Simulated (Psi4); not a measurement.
# CSeO (carbonyl selenide): wB97X-V/def2-TZVP

What is the vertical ionisation energy of CSeO (carbonyl selenide) at wB97X-V/def2-TZVP? 

Program for the calculation: Psi4 1.11.

**What was measured.**

From NIST CCCBDB, for the gas: dipole moment 0.75 D.

The runs below are set against these values where they give the same quantity.

## 1. Starting point

The species is CSeO (3 atoms), meant as a singlet with charge 0. SMILES: `O=C=[Se]`. The coordinates come from a PBE0-D4/def2-TZVP relaxation.

Bond lengths: O1–C2 1.149 Å, C2–Se3 1.707 Å. Angles: O1–C2–Se3 180.0°.

## 2. A single-point energy at wB97X-V/def2-TZVP

Input file job.in:

```
memory 2.2 GB

molecule mol {
  0 1
  O     -0.819960     0.994920    -0.346520
  C     -0.114120     0.138480    -0.048230
  Se     0.934090    -1.133390     0.394750
  units angstrom
  symmetry c1
}

set basis def2-TZVP
set puream true
set e_convergence 1e-09
set d_convergence 1e-08
set scf_type pk
set dft_radial_points 99
set dft_spherical_points 590

energy('wb97x-v')
```

Command:

```sh
psi4 job.in job.out -n 1
```

job.out:

```text
[...]
  Running in c1 symmetry.
[...]
  Nuclear repulsion =  135.757233553286994
[...]
  Multiplicity = 1
[...]
  Nalpha       = 24
  Nbeta        = 24
[...]
    Number of basis functions: 110
[...]
   @RKS iter   1: -2513.96855089194105   -2.23196e+00   1.88506e-02 ADIIS/DIIS
[...]
   @RKS iter  12: -2514.67791825623135   -2.27374e-12   1.42363e-09 DIIS
[...]
    Orbital Energies [Eh]
    ---------------------
    Doubly Occupied:
       1A   -453.720026     2A    -58.125628     3A    -52.168814
       4A    -52.166063     5A    -52.166063     6A    -19.309751
       7A    -10.443250     8A     -7.940893     9A     -5.888501
      10A     -5.878377    11A     -5.878377    12A     -2.248215
      13A     -2.243674    14A     -2.243674    15A     -2.235516
      16A     -2.235516    17A     -1.286705    18A     -0.910770
      19A     -0.676891    20A     -0.599651    21A     -0.599651
      22A     -0.565355    23A     -0.376664    24A     -0.376664
[...]
  @RKS Final Energy: -2514.67791825623135
   => Energetics <=
    Nuclear Repulsion Energy =            135.7572335532869943
    One-Electron Energy =               -3767.2388498904474545
    Two-Electron Energy =                1194.6901866913965478
    DFT Exchange-Correlation Energy =     -78.0862570299047434
    Empirical Dispersion Energy =           0.0000000000000000
    VV10 Nonlocal Energy =                  0.1997684194373603
    Total Energy =                      -2514.6779182562308961
[...]
 Multipole Moments:
 ------------------------------------------------------------------------------------
     Multipole            Electronic (a.u.)      Nuclear  (a.u.)        Total (a.u.)
 ------------------------------------------------------------------------------------
 L = 1.  Multiply by 2.5417464519 to convert [e a0] to [Debye]
 Dipole X            :         -0.0000204            0.0000204            0.0000000
 Dipole Y            :         -0.0000033            0.0000033            0.0000000
 Dipole Z            :         -7.1337767            6.9137847           -0.2199921
 Magnitude           :                                                    0.2199921
[...]
```

Wall time 46 s (1 thread of AMD EPYC 7R43 (Zen 3), shared host); peak memory 1.1 GiB.

## 3. The doublet cation at the same level

Input file cose.inp:

```
memory 2.2 GB

molecule m {
  1 2
  O     -0.819960     0.994920    -0.346520
  C     -0.114120     0.138480    -0.048230
  Se     0.934090    -1.133390     0.394750
  units angstrom
  symmetry c1
}

set globals {
  basis                def2-TZVP
  reference            uks
  puream               true
  e_convergence        1e-09
  d_convergence        1e-08
  scf_type             pk
  dft_radial_points    99
  dft_spherical_points 590
  maxiter              100
}

energy_value, wavefunction = energy('wb97x-v', return_wfn=True)
```

Command:

```sh
psi4 cose.inp cose.out -n 1
```

cose.out:

```text
[...]
  Running in c1 symmetry.
[...]
  Nuclear repulsion =  135.757233553286994
[...]
  Multiplicity = 2
[...]
  Nalpha       = 24
  Nbeta        = 23
[...]
    Number of basis functions: 110
[...]
   @UKS iter   1: -2513.71334821596110   -1.97676e+00   1.78117e-02 ADIIS/DIIS
[...]
   @UKS iter  15: -2514.29199439925424   -9.09495e-13   4.01938e-09 DIIS
[...]
   @S^2 Observed:                7.592646048E-01
[...]
    Orbital Energies [Eh]
    ---------------------
    Alpha Occupied:
       1A   -454.050863     2A    -58.454059     3A    -52.498785
       4A    -52.496508     5A    -52.492950     6A    -19.599461
       7A    -10.714395     8A     -8.269402     9A     -6.217062
      10A     -6.213371    11A     -6.200483    12A     -2.578163
      13A     -2.577036    14A     -2.566536    15A     -2.564485
      16A     -2.562213    17A     -1.557445    18A     -1.224042
      19A     -0.942410    20A     -0.872700    21A     -0.861743
      22A     -0.855706    23A     -0.696379    24A     -0.662666
    Alpha Virtual:
      25A     -0.228147    26A     -0.216246    27A     -0.157671
[...]
  @UKS Final Energy: -2514.29199439925424
   => Energetics <=
    Nuclear Repulsion Energy =            135.7572335532869943
    One-Electron Energy =               -3752.5008730819399716
    Two-Electron Energy =                1180.1837445509975169
    DFT Exchange-Correlation Energy =     -77.9294629488519348
    Empirical Dispersion Energy =           0.0000000000000000
    VV10 Nonlocal Energy =                  0.1973635272533654
    Total Energy =                      -2514.2919943992542358
[...]
 Multipole Moments:
 ------------------------------------------------------------------------------------
     Multipole            Electronic (a.u.)      Nuclear  (a.u.)        Total (a.u.)
 ------------------------------------------------------------------------------------
 L = 1.  Multiply by 2.5417464519 to convert [e a0] to [Debye]
 Dipole X            :         -0.0000187            0.0000204            0.0000017
 Dipole Y            :         -0.0000030            0.0000033            0.0000003
 Dipole Z            :         -6.8875649            6.9137847            0.0262197
 Magnitude           :                                                    0.0262197
[...]
```

Run time: 63 s. Hardware: 1 thread of AMD EPYC 7R43 (Zen 3), shared host; peak memory 1.1 GiB.

## 4. Results

At wB97X-V/def2-TZVP:

| quantity | value |
| --- | --- |
| singlet CSeO: total energy | -2514.67792 Eh |
| singlet CSeO: dipole moment | 0.56 D |
| singlet CSeO: HOMO energy | -10.25 eV |
| singlet CSeO: LUMO energy | 1.21 eV |
| singlet CSeO: HOMO–LUMO gap | 11.46 eV |
| doublet cation: total energy | -2514.29199 Eh |
| doublet cation: HOMO energy (highest over α and β) | -17.73 eV |
| doublet cation: LUMO energy (lowest over α and β) | -10.79 eV |
| doublet cation: ⟨S²⟩ | 0.759 |
| vertical ionisation energy (to the doublet cation) | 10.502 eV |

In words: Removing an electron at fixed nuclei costs 10.50 eV (242 kcal/mol). −ε(HOMO) before ionisation, 10.25 eV, is 0.25 eV below this ionisation energy. At wB97X-V/def2-TZVP: Experiment gives 0.75 D for the dipole moment (NIST CCCBDB), so the computed value is 0.19 D (25 %) too low.
